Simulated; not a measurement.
# MgS: under pressure, part 4 of 4

This session takes MgS and sets out to relax the cell, tighten the relaxation for response calculations and put it under pressure.

DFT LDA, scalar-relativistic, plane waves, PAW.

### Step 9. Phonons at Γ at 2 GPa

Contents of input.yaml:

```yaml
crystal:
  lattice:
    - [0.0, 2.7685632501, 2.7685632501]
    - [2.7685632501, 0.0, 2.7685632501]
    - [2.7685632501, 2.7685632501, 0.0]
  atoms:
    - { symbol: Mg, position: [0.0, 0.0, 0.0] }
    - { symbol: S, position: [0.75, 0.75, 0.75] }
basis:
  ecutwfc: 420
kpoints:
  mp_grid: { grid: [8, 8, 8] }
hamiltonian:
  xc: lda
scf:
  occupations: { method: fixed }
output:
  eigenvalues: true
phonons:
  method: dfpt
  dielectric: true
  rigid_motions: translations
  eigenvectors: true
```

Launch:

```sh
dft run input.yaml --threads 1 --pin off --max-ram 1228MiB --backend cpu --events-out ev --progress --plain --runs-dir out
```

Log:

```text
Warning: RAYON_NUM_THREADS=1 ignored (pool sized by the plan → 1); use --threads N
Engine: dft, aarch64-unknown-linux-gnu
Pseudopotentials: kind: paw
Pseudopotential: Mg, paw, valence charge 10, recommended cutoff 420 eV (normal), Mg.paw
Pseudopotential: S, paw, valence charge 6, recommended cutoff 420 eV (normal), S.paw
Functional definition: SPW92
  exchange = slater_x
  correlation = pw_c
Crystal: 2 atoms, lattice volume = 42.442 Å³
Basis set: ecut = 420 eV, 869 PW (Γ), exchange–correlation on 54×54×54 points (8 copies of the dense FFT grid, shifted against one another)
Bands: 12, of which v1, the nominal top of the filled ones, is band 8 counted from 1 (7 counted from 0)
Symmetry: 24 space group operations
k-points: 95 of 512 (irreducible under 4 space group operations, time reversal used)
Non-local potential: Mg, projectors of the file, l = 0: 3, l = 1: 2, l = 2: 1
Non-local potential: S, projectors of the file, l = 0: 2, l = 1: 2, l = 2: 2
PAW form: soft (Blöchl's): semilocal exchange-correlation on the pseudo side does not see the compensation charge
PAW frozen core: Mg, regenerated for the run's functional, and the local potential with it (the file was generated under x = pbe(κ = 0.804, μ = 0.2195149727645171), c = pbe(β = 0.06672455060314922))
PAW frozen core: S, regenerated for the run's functional, and the local potential with it (the file was generated under x = pbe(κ = 0.804, μ = 0.2195149727645171), c = pbe(β = 0.06672455060314922))
PAW one-centre angular grid: Mg, 110 points (default); XC on 64 Gauss nodes
PAW one-centre angular grid: S, 110 points (default); XC on 64 Gauss nodes
Initial density: superposition of atomic densities (neutral atoms: chi_scale 0, normalization atom), corrected by the library's trained network
Initial wavefunctions: pseudopotential atomic-orbital guess
Functional: x = slater, c = lda
SCF iter   1: F=—  HF=-2774.004373 eV  |F-HF|=—  |Δ(HF+E_count)|=         —  Δρ=6.16e-3  dr2=1.06e-2  ethr=1.77e-3  ⟨swp⟩=5.0  Hψ=6187  notcnv=0  defer=181
preconditioner: auto → none  [insulator: Δε(μ)=3.472 eV  Ē_g=11.237 eV  n_scr=14 (ndim 8)  ℏωp=16.1 eV  f_vac=0.010  ε∞_Penn≈3.1]
SCF iter   2: F=—  HF=-2773.997511 eV  |F-HF|=—  |Δ(HF+E_count)|=   6.86e-3  Δρ=2.44e-3  dr2=1.30e-3  ethr=6.65e-5  ⟨swp⟩=2.8  Hψ=2830  notcnv=0  defer=184
SCF iter   3: F=—  HF=-2773.996876 eV  |F-HF|=—  |Δ(HF+E_count)|=   6.35e-4  Δρ=3.96e-4  dr2=5.01e-5  ethr=8.15e-6  ⟨swp⟩=2.0  Hψ=2094  notcnv=0  defer=184
SCF iter   4: F=—  HF=-2773.996862 eV  |F-HF|=—  |Δ(HF+E_count)|=   1.39e-5  Δρ=9.20e-5  dr2=2.63e-6  ethr=3.13e-7  ⟨swp⟩=2.3  Hψ=1424  notcnv=0  defer=102
SCF iter   5: F=—  HF=-2773.996862 eV  |F-HF|=—  |Δ(HF+E_count)|=   3.86e-7  Δρ=1.43e-5  dr2=1.24e-7  ethr=1.64e-8  ⟨swp⟩=2.0  Hψ=1520  notcnv=0
SCF iter   6: F=—  HF=-2773.996861 eV  |F-HF|=—  |Δ(HF+E_count)|=   8.76e-7  Δρ=2.98e-6  dr2=2.81e-9  ethr=7.77e-10  ⟨swp⟩=2.0  Hψ=1473  notcnv=0
SCF iter   7: F=-2773.996861 eV  HF=-2773.996861 eV  |F-HF|=1.36e-11  |Δ(HF+E_count)|=  1.96e-10  Δρ=2.81e-7  dr2=3.10e-11  ethr=1.00e-12  ⟨swp⟩=5.7  Hψ=6906  notcnv=0
SCF 1 converged in 7 iterations: F = -2773.996861 eV  dr2 = 3.10e-11
DFPT response loops at Γ: preconditioner auto → none (the input reference at scf.mixing.eps_inf says where Resta's filter doesn't serve); β = 0.50; Broyden in place of MSR1
── the response to a field inside a basis, on 8×8×8 k-points: an SCF that follows is theirs, and a resumed run solves both again ──
Bands: 9, of which v1, the nominal top of the filled ones, is band 8 counted from 1 (7 counted from 0)
k-points: 60 of 512 (irreducible under 6 space group operations, time reversal used)
Initial density: handed on by an earlier stage of this run
Initial wavefunctions: pseudopotential atomic-orbital guess (no wavefunctions were taken with the density)
Eigensolver: Dense (60 Hₖ)
SCF iter   1: F=—  HF=-2773.996084 eV  |F-HF|=—  |Δ(HF+E_count)|=         —  Δρ=9.77e-5  dr2=5.31e-7  ethr=1.00e-1
preconditioner: auto → none  [insulator: Δε(μ)=3.743 eV  Ē_g=9.066 eV  n_scr=14 (ndim 8)  ℏωp=16.1 eV  f_vac=0.010  ε∞_Penn≈4.2]
SCF iter   2: F=—  HF=-2773.996085 eV  |F-HF|=—  |Δ(HF+E_count)|=   4.89e-7  Δρ=4.90e-5  dr2=1.33e-7  ethr=3.32e-9
SCF iter   3: F=-2773.996085 eV  HF=-2773.996085 eV  |F-HF|=1.71e-10  |Δ(HF+E_count)|=   1.71e-7  Δρ=9.27e-7  dr2=2.46e-10  ethr=8.34e-10
SCF 1 converged in 3 iterations: F = -2773.996085 eV  dr2 = 2.46e-10
DFPT response loops at Γ: mixed as the last ones told, above
SCF converged after 7 iterations
Free energy (F): -2773.996861 eV
Harris-Foulkes:  -2773.996861 eV  (|F-HF|=1.36e-11)
Internal energy: -2773.996861 eV  (E = F + TS)
E sigma→0 (E₀):  -2773.996861 eV
Fermi energy:    3.494154 eV
--- Per-component energies (eV) ---
  E_band       = -362.142288
  E_kinetic    = 185.881011
  E_local      = -1853.978644  (includes V_loc(G=0)·N_el)
  E_nonlocal   = 125.577702
  E_hartree    = 670.467493
  E_xc         = -126.457121
  E_vxc        = -126.996605  (∫ρ·V_xc dr)
  E_paw        = -839.882789  (= ΣΔE_a)
  E_vpaw       = -33.560762  (= ΣTr[D̂ρ^β])
  E_aug_tail   = -0.000001  (compensation charges beyond the density's cutoff)
  E_ewald      = -935.908189
  E_core_change = 0.303677  (= ΣΔE_core)
  E_smearing   = -0.000000  (= −TS)
  E_closure    = 0.000000  (closes the sum)
  Σ components = -2773.996861   (vs F -2773.996861, Δ=0.00e0)
--- Band table (eV; the first three rows and the last of 95) ---
  k-point 0: bands = ["-69.3980", "-36.8272", "-36.8272", "-36.8272", "-7.9926", "3.4942", "3.4942", "3.4942", "7.0164", "11.3991", "11.3991", "11.3991"]
  k-point 1: bands = ["-69.3979", "-36.8278", "-36.8273", "-36.8273", "-7.8904", "2.7458", "3.4361", "3.4361", "7.7120", "11.2273", "11.5873", "11.5873"]
  k-point 2: bands = ["-69.3979", "-36.8291", "-36.8275", "-36.8275", "-7.6235", "1.4644", "3.3057", "3.3057", "8.5370", "11.3476", "11.6026", "11.6026"]
  k-point 94: bands = ["-69.3978", "-36.8302", "-36.8294", "-36.8286", "-6.9054", "1.0061", "1.4384", "2.0062", "8.8746", "11.5728", "11.6271", "12.0579"]
--- Phonons (Γ-DFPT): 2 representative perturbations + reference, on 95 of 512 k-points (Σ response iterations 6) ---
  k mesh reduced under 4 symmetry operations, with k and −k counted as one. Each operation leaves every solved perturbation unchanged. A smaller set is not considered because the run solves the response to a homogeneous field
  ASR residual: 1.676e-4 → 0.000e0 eV/Å²; symmetrization residual: 1.377e-6 eV/Å²
  ASR residual per site (eV/Å²): 1.68e-4 5.65e-5
  Γ frequencies (cm⁻¹): 0.00 0.00 0.00 359.76 359.76 359.76
  ε∞ (high-frequency dielectric tensor):
        4.202915     0.000000     0.000000
        0.000000     4.202915     0.000000
        0.000000     0.000000     4.202915
  ε⁰ (static dielectric tensor: ions relaxed, cell fixed):
        6.428944     0.000000     0.000000
        0.000000     6.428944     0.000000
        0.000000     0.000000     6.428944
  ε⁰ − ε∞ (ionic part):
        2.226029    -0.000000     0.000000
       -0.000000     2.226029     0.000000
        0.000000     0.000000     2.226029
  softest optical mode at Γ: 359.76 cm⁻¹; the repairs (sum rule, projections) moved no ω² at Γ by more than (1.40 cm⁻¹)²
  Born effective charges Z* (e; rows j = field, columns β = displacement):
    site 0:
         1.85349    0.00000    0.00000
        -0.00000    1.85349    0.00000
         0.00000    0.00000    1.85349
    site 1:
        -1.85349   -0.00000   -0.00000
         0.00000   -1.85349   -0.00000
        -0.00000   -0.00000   -1.85349
  Z* charge neutrality: 2.385e-4 e pre-enforcement
  solved inside a basis spanned on kpoints, on 8×8×8 k-points, its susceptibility summed on 12×12×12: ε∞ is read to err by 9.6e-3, Z* by 1.1e-2 e (field_mesh: kpoints solves on kpoints); Z* is corrected for what the basis lacks
  optical modes at Γ without the LO–TO term, one row a degenerate level:
      ω (cm⁻¹)  modes    IR ((D/Å)²/amu)
        359.76      3            17.1994
  optical modes at Γ + LO–TO along q̂ = [1.0000, 0.0000, 0.0000]:
      ω (cm⁻¹)  modes    IR ((D/Å)²/amu)
        359.76      2            11.4662
        444.95      1             5.7331
  optical modes at Γ + LO–TO along q̂ = [0.0000, 1.0000, 0.0000]:
      ω (cm⁻¹)  modes    IR ((D/Å)²/amu)
        359.76      2            11.4662
        444.95      1             5.7331
  optical modes at Γ + LO–TO along q̂ = [0.0000, 0.0000, 1.0000]:
      ω (cm⁻¹)  modes    IR ((D/Å)²/amu)
        359.76      2            11.4662
        444.95      1             5.7331
```

Run time: 65 s. Hardware: 1 thread of an Arm CPU, shared host; peak memory 0.44 GiB.

The optical modes at Γ, the three translations left out and without the macroscopic field of LO modes (i: imaginary):

| cm⁻¹ | modes | IR intensity ((D/Å)²/amu) |
| --- | --- | --- |
| 360 | 3 | 17.20 |

Born effective charges (e), diagonal parts, one row a distinct site:

| atom | Z*xx | Z*yy | Z*zz | mean |
| --- | --- | --- | --- | --- |
| Mg1 | 1.85 | 1.85 | 1.85 | 1.85 |
| S2 | -1.85 | -1.85 | -1.85 | -1.85 |

Each polar mode adds Δε = (4.92064×10⁷/V)·S/ν² along x (S its oscillator strength in e²/amu, ν in cm⁻¹, V = 42.44 Å³):

| ν (cm⁻¹) | S_xx | Δε |
| --- | --- | --- |
| 359.8 | 0.2485 | 2.23 |

The sum is 2.23; with ε∞,xx = 4.20 that makes 6.43, and the run's static tensor has 6.43.

For a wave vector along x the longitudinal modes lie at 445 cm⁻¹. The Lyddane–Sachs–Teller product Π(ν_LO/ν_TO)² = 1.53 matches ε0/ε∞ = 1.53.

### Step 10. The pressures side by side

– marks what wasn't computed in this session; modes, where two pressures or more have them, stand by rank, without the LO field. With fixed occupations a gap that closes under pressure can go unseen.

|  | 0 GPa | 2 GPa |
| --- | --- | --- |
| volume (Å³/atom) | 21.88 | 21.22 |
| gap on the mesh (eV) | 3.37 | 3.52 |
| ε∞, mean | – | 4.20 |
| ε0, mean | – | 6.4 |

### Step 11. What came out

What follows sums up all 4 parts. Changes of volume or cell count from the first structure of part 1.

| quantity | value |
| --- | --- |
| relaxed cell (conventional) | a = 5.594 Å, b = 5.594 Å, c = 5.594 Å, α = 90.00°, β = 90.00°, γ = 90.00° |
| space group (0.01 Å) | F-43m (No. 216) |
| volume | 21.88 Å³/atom |
| formation energy (elements from runs with the same settings, not shown) | -1.46 eV/atom |
| optical modes at Γ (without the LO field) at 2 GPa | 360 cm⁻¹ |
| ε∞, principal values at 2 GPa | 4.20 |
| volume at 2 GPa | 0.970 of that at rest |
| step 4, run with method left out, width left out (against step 3) | refused |
| step 8, run with mp_grid.grid [10, 10, 10] (against step 7) | 0.0 meV/atom |

What this shows: The cell shrank by 3.8 % in volume on relaxing. All optical modes at Γ at 2 GPa are real, so no distortion that keeps the cell lowers the energy to second order; that says nothing of other wave vectors. At 2 GPa the volume is 3.0 % smaller. The gap on the mesh goes from 3.37 to 3.52 eV.

These are semilocal Kohn-Sham gaps, which aren't the measured quantity. Such gaps usually fall short of the measured ones.
